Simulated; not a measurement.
**BP: Tl on a B site**

What does a Tl on a B site cost in BP, and how do its neighbours move? It is set in a cell of 32 host atoms, in the charges +1, 0, -1.

Method: DFT PBE, scalar-relativistic, plane waves, PAW.

2 further runs of the same task are left out: 2 set aside as unsound or not needed.

### 1 Starting point

Symmetry: F-43m, No. 216, cubic system. Conventional cell: a = 4.548 Å, b = 4.548 Å, c = 4.548 Å, α = 90.00°, β = 90.00°, γ = 90.00°. B (site symmetry -43m) is surrounded by 4 P at 1.97 Å. P (site symmetry -43m) has 4 B at 1.97 Å as nearest neighbours.

As a file:

```
B P
1.0
     0.00000    2.27410    2.27410
     2.27410    0.00000    2.27410
     2.27410    2.27410    0.00000
B P
1 1
Direct
  0.00000 0.00000 0.00000
  0.25000 0.25000 0.25000
```

It goes back to an entry of the Materials Project.

This cell was relaxed beforehand with the same method: volume 11.76 Å³/atom, gap on the mesh 1.25 eV.

The host's static dielectric tensor, from an earlier linear-response run, has a mean of 9.26.

The perfect supercell (rows 1 -3 1; -3 1 1; 1 1 -3 in vectors of this cell) was computed beforehand with the same settings: E(σ→0) = -14599.0790 eV for 32 atoms, gap 1.35 eV on its own mesh.

### 2 The defect cell

The atom at (0.000, 0.250, 0.750) of the supercell is replaced. The other atoms start on their ideal sites. Its neighbours are 4 P at 1.97 Å.

### 3 Relaxing the defect, charge 0

Input file input.yaml:

```yaml
crystal:
  lattice:
    - [-4.5481927936, 4.5481927936, -4.5481927936]
    - [4.5481927936, -4.5481927936, -4.5481927936]
    - [-4.5481927936, -4.5481927936, 4.5481927936]
  atoms:
    - { symbol: Tl, position: [0.0, 0.25, 0.75] }
    - { symbol: B, position: [0.75, 0.25, 1.0] }
    - { symbol: B, position: [0.5, 0.25, 0.25] }
    - { symbol: B, position: [0.25, 0.0, 0.75] }
    - { symbol: B, position: [0.25, 0.25, 0.5] }
    - { symbol: B, position: [1.0, 1.0, 1.0] }
    - { symbol: B, position: [0.75, 0.0, 0.25] }
    - { symbol: B, position: [0.5, 0.75, 0.75] }
    - { symbol: B, position: [0.5, 0.0, 0.5] }
    - { symbol: B, position: [0.25, 0.75, 1.0] }
    - { symbol: B, position: [0.0, 0.75, 0.25] }
    - { symbol: B, position: [0.75, 0.5, 0.75] }
    - { symbol: B, position: [0.75, 0.75, 0.5] }
    - { symbol: B, position: [0.5, 0.5, 1.0] }
    - { symbol: B, position: [0.25, 0.5, 0.25] }
    - { symbol: B, position: [0.0, 0.5, 0.5] }
    - { symbol: P, position: [0.0, 0.5, 0.75] }
    - { symbol: P, position: [0.75, 0.5, 0.0] }
    - { symbol: P, position: [0.5, 0.5, 0.25] }
    - { symbol: P, position: [0.25, 0.25, 0.75] }
    - { symbol: P, position: [0.25, 0.5, 0.5] }
    - { symbol: P, position: [0.0, 0.25, 0.0] }
    - { symbol: P, position: [0.75, 0.25, 0.25] }
    - { symbol: P, position: [0.5, 0.0, 0.75] }
    - { symbol: P, position: [0.5, 0.25, 0.5] }
    - { symbol: P, position: [0.25, 0.0, 0.0] }
    - { symbol: P, position: [0.0, 0.0, 0.25] }
    - { symbol: P, position: [0.75, 0.75, 0.75] }
    - { symbol: P, position: [0.75, 0.0, 0.5] }
    - { symbol: P, position: [0.5, 0.75, 0.0] }
    - { symbol: P, position: [0.25, 0.75, 0.25] }
    - { symbol: P, position: [0.0, 0.75, 0.5] }
  host:
    lattice:
      - [0.0, 2.2740963968, 2.2740963968]
      - [2.2740963968, 0.0, 2.2740963968]
      - [2.2740963968, 2.2740963968, 0.0]
    atoms:
      - { symbol: B, position: [0.0, 0.0, 0.0] }
      - { symbol: P, position: [0.25, 0.25, 0.25] }
basis:
  ecutwfc: 420
  xc_grid: 2
kpoints:
  mp_grid: { grid: [2, 2, 2], shift: [0.0, 0.0, 0.0] }
hamiltonian:
  xc: pbe
scf:
  occupations: { method: gaussian, width: 0.01 }
output:
  forces: true
  stress: false
  eigenvalues: true
  charged_corrections:
    defect_position: [0.0, 0.25, 0.75]
    epsilon: [[9.2563, 0.0, 0.0], [0.0, 9.2563, 0.0], [0.0, 0.0, 9.2563]]
  write_density: true
  write_potential: true
  elf: true
  volumetric_format: npy
relax:
  adjacent_minimum: "off"
  f_tol: 0.025
  max_steps: 45
```

On the command line:

```sh
$ dft run input.yaml --threads 4 --pin off --max-ram 8192MiB --backend cpu --events-out ev --progress --plain --runs-dir out
```

Log, cut to the lines that bear on the results:

```text
Warning: RAYON_NUM_THREADS=4 ignored (pool sized by the plan → 4); use --threads N
[...]
Pseudopotentials: kind: paw
Pseudopotential: Tl, paw, valence charge 13, recommended cutoff 420 eV (normal), Tl.paw
Pseudopotential: B, paw, valence charge 3, recommended cutoff 420 eV (normal), B.paw
Pseudopotential: P, paw, valence charge 5, recommended cutoff 420 eV (normal), P.paw
Functional definition: PBE
[...]
Crystal: 32 atoms, lattice volume = 376.337 Å³
Basis set: ecut = 420 eV, 7395 PW (Γ), exchange–correlation on 108×108×108 points (8 copies of the dense FFT grid, shifted against one another)
Bands: 101, of which v1, the nominal top of the filled ones, is band 69 counted from 1 (68 counted from 0)
Symmetry: 24 space group operations
Space group: I-43m (ITA 217), of the structure as read, at distance tolerance 7.2e-5 Å
k-points: 3 of 8
[...]
SCF iter   1: F=—  HF=-25871.674328 eV  |F-HF|=—  |Δ(HF+E_count)|=         —  Δρ=3.35e-3  dr2=3.68e-2  ethr=1.77e-3  ⟨swp⟩=9.7  Hψ=1774  notcnv=0  defer=21
[...]
relax step   1: F+E_penalty+E_count = -25871.66560735 eV  Δ(F+E_penalty+E_count) = +0.000e0 eV  max|allowed force component| = 9.101e0 eV/Å  Δτ_max = 0.0000 Å  (6 SCF iters, dr2 threshold 1.56e-5 eV, accepted)
[...]
relax step   4: F+E_penalty+E_count = -25881.42178191 eV  Δ(F+E_penalty+E_count) = -2.815e-1 eV  max|allowed force component| = 1.360e-1 eV/Å  Δτ_max = 0.0654 Å  (4 SCF iters, dr2 threshold 1.00e-4 eV, accepted)
[...]
relax step   5: F+E_penalty+E_count = -25881.42752713 eV  Δ(F+E_penalty+E_count) = -5.745e-3 eV  max|allowed force component| = 4.025e-2 eV/Å  Δτ_max = 0.0120 Å  (4 SCF iters, dr2 threshold 1.16e-6 eV, accepted)
[...]
SCF iter   2: F=—  HF=-25881.427929 eV  |F-HF|=—  |Δ(HF+E_count)|=   9.82e-5  Δρ=7.77e-5  dr2=1.25e-5  ethr=4.10e-8  ⟨swp⟩=1.7  Hψ=355  notcnv=0  defer=75
```

### 4 The output, continued: Tl on a B site (a), charge +0, atoms relaxed at the host's cell

Output, continued:

```text
SCF iter   3: F=—  HF=-25881.427928 eV  |F-HF|=—  |Δ(HF+E_count)|=   1.29e-6  Δρ=1.43e-5  dr2=5.28e-7  ethr=9.03e-9  ⟨swp⟩=2.7  Hψ=423  notcnv=0  defer=75
SCF iter   4: F=-25881.427928 eV  HF=-25881.427928 eV  |F-HF|=7.30e-9  |Δ(HF+E_count)|=   2.62e-8  Δρ=2.29e-6  dr2=2.36e-8  ethr=7.25e-11  ⟨swp⟩=15.0  Hψ=2249  notcnv=0
SCF 6 converged in 4 iterations: F = -25881.427928 eV  dr2 = 2.36e-8
relax step   6: F+E_penalty+E_count = -25881.42792803 eV  Δ(F+E_penalty+E_count) = -4.009e-4 eV  max|allowed force component| = 4.578e-4 eV/Å  Δτ_max = 0.0015 Å  (4 SCF iters, accepted)
SCF converged after 4 iterations
Free energy (F): -25881.427928 eV
Harris-Foulkes:  -25881.427928 eV  (|F-HF|=7.30e-9)
Internal energy: -25881.427928 eV  (E = F + TS)
E sigma→0 (E₀):  -25881.427928 eV
Fermi energy:    10.540133 eV
--- Per-component energies (eV) ---
  E_band       = 423.842752
  E_kinetic    = 2265.414088
  E_local      = -2081.933914  (includes V_loc(G=0)·N_el)
  E_nonlocal   = 1030.980870
  E_hartree    = 687.742947
  E_xc         = -1725.488872
  E_vxc        = -1725.139865  (∫ρ·V_xc dr)
  E_paw        = -20458.531914  (= ΣΔE_a)
  E_vpaw       = -440.963841  (= ΣTr[D̂ρ^β])
  E_aug_tail   = 0.000042  (compensation charges beyond the density's cutoff)
  E_ewald      = -5599.611175
  E_smearing   = -0.000000  (= −TS)
  E_closure    = 0.000000  (closes the sum)
  Σ components = -25881.427928   (vs F -25881.427928, Δ=0.00e0)
--- Forces (eV/Å), atoms counted from 1 ---
  atom   1  Tl    -0.00000000     0.00000000     0.00000000
  atom   2  B     -0.00000482     0.00020897    -0.00020897
  atom   3  B      0.00000000    -0.00000000    -0.00000000
  atom   4  B      0.00020897    -0.00020897    -0.00000482
  atom   5  B     -0.00000482    -0.00020897     0.00020897
  atom   6  B      0.00020897    -0.00000482    -0.00020897
  atom   7  B     -0.00020897    -0.00020897     0.00000482
  atom   8  B      0.00000000    -0.00000000     0.00000000
  atom   9  B     -0.00020897     0.00000482    -0.00020897
  atom  10  B      0.00000482     0.00020897     0.00020897
  atom  11  B      0.00000000    -0.00000000     0.00000000
  atom  12  B     -0.00020897     0.00020897    -0.00000482
  atom  13  B      0.00000482    -0.00020897    -0.00020897
  atom  14  B      0.00020897     0.00000482     0.00020897
  atom  15  B      0.00020897     0.00020897     0.00000482
  atom  16  B     -0.00020897    -0.00000482     0.00020897
  atom  17  P      0.00045779    -0.00045779    -0.00045779
  atom  18  P     -0.00011728    -0.00015106    -0.00011728
  atom  19  P     -0.00015106     0.00011728     0.00011728
  atom  20  P     -0.00045779     0.00045779    -0.00045779
  atom  21  P     -0.00011728    -0.00011728    -0.00015106
  atom  22  P     -0.00045779    -0.00045779     0.00045779
  atom  23  P      0.00015106    -0.00011728     0.00011728
  atom  24  P     -0.00011728     0.00011728     0.00015106
  atom  25  P      0.00015106     0.00011728    -0.00011728
  atom  26  P     -0.00015106    -0.00011728    -0.00011728
  atom  27  P     -0.00011728     0.00015106     0.00011728
  atom  28  P      0.00011728    -0.00011728     0.00015106
  atom  29  P      0.00045779     0.00045779     0.00045779
  atom  30  P      0.00011728     0.00011728    -0.00015106
  atom  31  P      0.00011728    -0.00015106     0.00011728
  atom  32  P      0.00011728     0.00015106    -0.00011728
  max |Σ_I F_I| component: 4.72e-17 eV/Å
--- Band table (eV) ---
  k-point 0: bands = ["-5.6761", "-3.4409", "-3.4409", "-3.4409", "-2.9586", "-2.9586", "-2.8447", "-2.8447", "-2.8447", "-2.6408", "-2.6408", "-2.6408", "-2.1399", "-1.7568", "-1.7568", "-1.7568", "-1.6668", "-1.6668", "-0.5126", "-0.5126", "-0.5126", "1.3161", "1.3161", "1.3591", "3.2143", "3.2143", "3.2143", "3.2349", "3.2349", "3.2486", "3.2486", "3.2486", "3.5245", "3.8422", "3.8422", "3.8422", "4.5174", "4.5174", "4.5174", "4.5311", "4.5311", "4.5905", "4.5905", "4.5905", "5.0361", "5.0361", "5.0361", "5.1915", "5.8325", "5.8325", "5.8325", "6.0038", "6.0038", "6.0038", "7.6100", "7.6100", "7.6100", "7.8839", "7.9686", "7.9686", "7.9686", "8.1149", "8.1149", "8.7551", "8.7551", "8.7551", "10.3416", "10.3416", "10.3416", "10.7384", "11.4778", "11.4778", "11.5400", "11.5400", "11.5400", "13.3511", "13.3511", "13.3511", "13.4580", "13.4580", "13.4580", "13.8342", "13.8342", "13.8342", "13.8681", "13.9707", "13.9707", "13.9707", "14.1449", "14.1449", "16.1019", "16.1665", "16.1665", "16.1665", "16.3363", "16.3363", "16.3363", "16.3399", "16.3399", "16.3399", "16.3975"]
  k-point 1: bands = ["-5.0022", "-4.8850", "-3.7963", "-3.6917", "-3.5007", "-3.3127", "-2.7973", "-2.5266", "-2.5084", "-2.2446", "-2.1002", "-1.8510", "-1.7499", "-1.7358", "-1.5154", "-1.4898", "-1.4218", "-1.2126", "-1.1323", "-0.3491", "-0.3055", "1.2824", "1.2992", "1.3645", "1.5042", "1.6258", "1.9965", "3.0158", "3.0630", "3.0773", "3.1209", "3.1529", "3.3564", "3.4440", "3.6407", "3.6436", "3.7756", "4.8882", "4.9290", "5.1933", "5.2216", "5.2941", "5.3222", "5.6616", "5.7444", "5.8085", "5.8541", "5.9405", "6.0524", "6.2242", "6.4834", "6.6607", "6.7620", "6.9580", "7.0044", "7.0194", "7.0274", "7.3536", "7.4060", "7.4702", "7.4779", "7.5010", "7.7782", "7.8490", "7.9225", "8.7535", "9.1536", "9.3554", "10.0492", "11.8084", "12.1328", "12.6177", "12.8043", "12.9677", "13.0209", "13.0754", "13.2588", "13.4067", "13.6445", "13.6467", "13.7467", "13.7682", "13.9439", "14.0477", "14.0676", "14.1456", "14.2329", "14.4161", "14.4897", "14.5710", "14.7619", "14.8535", "14.8741", "15.0239", "15.1746", "15.3630", "15.4766", "15.5579", "15.7794", "15.8925", "15.9333"]
  k-point 2: bands = ["-4.3134", "-4.3134", "-4.3134", "-4.2526", "-4.2526", "-3.7619", "-2.7456", "-2.7456", "-2.7456", "-2.4243", "-1.7719", "-1.7719", "-1.7719", "-1.6545", "-1.6545", "-0.5319", "-0.5319", "-0.5319", "0.1203", "0.1203", "0.1203", "0.6696", "0.8887", "0.8887", "0.8887", "1.5904", "1.5904", "1.7177", "1.7177", "1.7177", "2.7314", "4.0439", "4.0518", "4.0518", "4.0518", "4.0761", "4.0761", "4.0761", "4.6512", "4.6512", "4.7917", "4.7917", "4.7917", "6.1875", "6.1875", "6.2333", "6.2333", "6.2333", "6.5419", "6.9319", "6.9319", "6.9319", "7.1141", "7.1141", "7.1141", "7.1588", "7.1588", "7.1588", "7.4605", "7.4605", "7.4605", "7.7679", "7.7679", "8.2198", "8.2198", "8.2198", "9.3610", "9.3610", "9.3610", "11.5447", "11.5447", "11.8889", "11.9630", "11.9630", "11.9630", "13.5248", "13.6618", "13.6618", "13.6618", "14.2363", "14.2363", "14.2363", "14.2921", "14.2921", "14.5276", "14.5276", "14.5276", "14.5370", "14.8720", "14.8720", "14.8720", "15.1774", "15.1774", "15.4240", "15.5222", "15.5222", "15.5222", "15.7346", "15.7346", "16.4445", "16.4445"]
--- Relaxed structure (6 steps of the walk, 6 accepted, 0 SCFs on fresh bases) ---
  F+E_penalty+E_count = -25881.42792803 eV   max|allowed force component| = 4.578e-4 eV/Å
  atoms:
    - { symbol: Tl, position: [0.0, 0.25, 0.75] }
    - { symbol: B, position: [0.7449127585470146, 0.25, 1.0072531712236705] }
    - { symbol: B, position: [0.5, 0.25, 0.25] }
    - { symbol: B, position: [0.2572531712236707, -0.0050872414529855026, 0.7500000000000002] }
    - { symbol: B, position: [0.2572531712236706, 0.25000000000000006, 0.49491275854701455] }
    - { symbol: B, position: [1.0000000000000002, 0.9949127585470146, 1.0072531712236708] }
    - { symbol: B, position: [0.7427468287763295, -0.007253171223670529, 0.2376595873233439] }
    - { symbol: B, position: [0.5, 0.75, 0.75] }
    - { symbol: B, position: [0.4876595873233439, -0.007253171223670554, 0.4927468287763294] }
    - { symbol: B, position: [0.25508724145298556, 0.7623404126766562, 1.0050872414529857] }
    - { symbol: B, position: [0.0, 0.75, 0.25] }
    - { symbol: B, position: [0.7449127585470146, 0.5072531712236706, 0.75] }
    - { symbol: B, position: [0.7427468287763295, 0.737659587323344, 0.4927468287763295] }
    - { symbol: B, position: [0.5123404126766562, 0.5050872414529856, 1.0050872414529857] }
    - { symbol: B, position: [0.25508724145298556, 0.5050872414529856, 0.2623404126766561] }
    - { symbol: B, position: [0.0, 0.5072531712236705, 0.4949127585470145] }
    - { symbol: P, position: [0.0, 0.548396322131478, 0.7500000000000002] }
    - { symbol: P, position: [0.7573665835057721, 0.5045794304353699, 0.004579430435369666] }
    - { symbol: P, position: [0.497212846929598, 0.4926334164942283, 0.24721284692959794] }
    - { symbol: P, position: [0.298396322131478, 0.25, 0.75] }
    - { symbol: P, position: [0.2545794304353697, 0.5045794304353697, 0.5073665835057717] }
    - { symbol: P, position: [0.0, 0.25, 0.04839632213147796] }
    - { symbol: P, position: [0.7454205695646305, 0.2500000000000001, 0.2527871530704022] }
    - { symbol: P, position: [0.5027871530704023, -0.004579430435369694, 0.7500000000000003] }
    - { symbol: P, position: [0.5027871530704022, 0.25, 0.49542056956463043] }
    - { symbol: P, position: [0.2545794304353697, 0.0073665835057717816, 0.004579430435369694] }
    - { symbol: P, position: [0.0, -0.004579430435369666, 0.2527871530704021] }
    - { symbol: P, position: [0.7454205695646305, 0.7527871530704022, 0.75] }
    - { symbol: P, position: [0.7016036778685222, -0.04839632213147799, 0.45160367786852207] }
    - { symbol: P, position: [0.49721284692959805, 0.7472128469295981, -0.0073665835057717816] }
    - { symbol: P, position: [0.24263341649422832, 0.747212846929598, 0.24721284692959783] }
    - { symbol: P, position: [0.0, 0.7527871530704022, 0.4954205695646304] }
```

It took 16 s on 4 threads of Arm Neoverse V1, shared host; peak memory 0.92 GiB.

Step by step:

```tsv
step	energy from step 1 (eV/cell)	largest force component (eV/Å)
1	0.0000	9.1013
2	-7.6825	2.9891
3	-9.4747	1.0286
4	-9.7562	0.1360
5	-9.7619	0.0402
6	-9.7623	0.0005
```

Step 1 is the start.

The largest move, 0.38 Å, is shared by several atoms, P22 among them.

The maps below use the cell's axes, with the origin moved to put the defect at the centre.

Density in a lattice plane of the grid's cell (edges 7.88 and 7.88 Å, at 0.500 of the third edge), which holds Tl and B and P.

Values in e/Å³, 12 rows by 12 columns:
```
0.53 0.44 0.67 0.95 0.45 0.24 0.42 0.45 0.17 0.07 0.19 0.55
0.11 0.13 0.49 0.89 0.64 0.80 0.20 0.59 0.20 0.07 0.14 0.19
0.04 0.12 0.55 0.27 0.85 0.81 0.43 0.55 0.12 0.05 0.07 0.07
0.08 0.17 0.49 0.44 0.30 0.50 0.73 0.42 0.14 0.12 0.20 0.17
0.11 0.12 0.16 0.09 0.12 0.62 2.59 1.72 0.42 0.55 0.59 0.45
0.08 0.06 0.06 0.04 0.23 2.54 9.23 2.59 0.73 0.43 0.20 0.42
0.14 0.19 0.11 0.07 0.29 1.72 2.54 0.62 0.50 0.81 0.80 0.24
0.53 0.61 0.20 0.07 0.14 0.29 0.23 0.12 0.30 0.85 0.64 0.45
0.03 0.52 0.16 0.05 0.07 0.07 0.04 0.09 0.44 0.27 0.89 0.95
0.88 0.52 0.15 0.16 0.20 0.11 0.06 0.16 0.49 0.55 0.49 0.67
0.91 0.57 0.52 0.52 0.61 0.19 0.06 0.12 0.17 0.12 0.13 0.44
0.23 0.91 0.88 0.03 0.53 0.14 0.08 0.11 0.08 0.04 0.11 0.53
```
Columns run along the first of these edges and rows up along the second, over one cell in 12 and 12 even steps from the bottom left corner. Atoms in the plane (fractional): Tl at (0.50, 0.50), B at (0.24, 0.76), B at (1.00, 1.00), B at (0.76, 0.24), P at (0.80, 0.50), P at (0.50, 0.80), P at (0.25, 0.00), P at (0.00, 0.25).

ELF in the same plane.

Ten even steps from ' ' (0.01) to '@' (0.96):
```
..++%%@@**..--##**--..::==++++--..      ::==++::
==++****##@@@@@@**==++########**--      ::++**++
::..::++%%@@@@##**%%%%++  ..==++--      ::--==--
    ..==**++..::%%@@@@..    --++::        ....  
    ..==--    --@@@@##....++##==..              
    ::====::::++##%%##%%@@%%**--..        ..    
    ::++**++==--==++****++----::::::::--======::
    ..----::......----------------++**++++****--
..              ::----..    ::--++%%**    ++##==
              ..--==::      ::--##%%..    ==**--
    ....      ..--==::    ..--==%%##..::++##++..
::======::    ..::--------==--==**%%@@@@@@##--..
++**##**--..  ..::::--------::::++%%@@@@##++++++
  ..++**--      ......::..    ::==**==--++%%%%**
    --++::                  ..--==..  ..##@@@@::
..++##++..    ......        ::==++::  ==@@@@##..
@@@@%%==::--==++++==::      ::++**++==++######%%
@@%%****##**++**##**--      ..------::::::==##@@
--::**@@@@==  ..++**::                  ..--****
  ::%%@@%%      ====..    ....          ..----  
```
Columns run along the first of these edges and rows up along the second, over one cell in 24 and 20 even steps from the bottom left corner. Atoms in the plane (fractional): Tl at (0.50, 0.50), B at (0.24, 0.76), B at (1.00, 1.00), B at (0.76, 0.24), P at (0.80, 0.50), P at (0.50, 0.80), P at (0.25, 0.00), P at (0.00, 0.25).

Both are smooth fields of the valence electrons: close to the nuclei they are not physical.

Outside the cores ELF peaks at 0.97 on the P–B line, 1.0 Å from P; 0.96 on the B–P line, 0.9 Å from B; 0.89 on the P–Tl line, 0.8 Å from P.

(Part 1 of 2 ends here.)
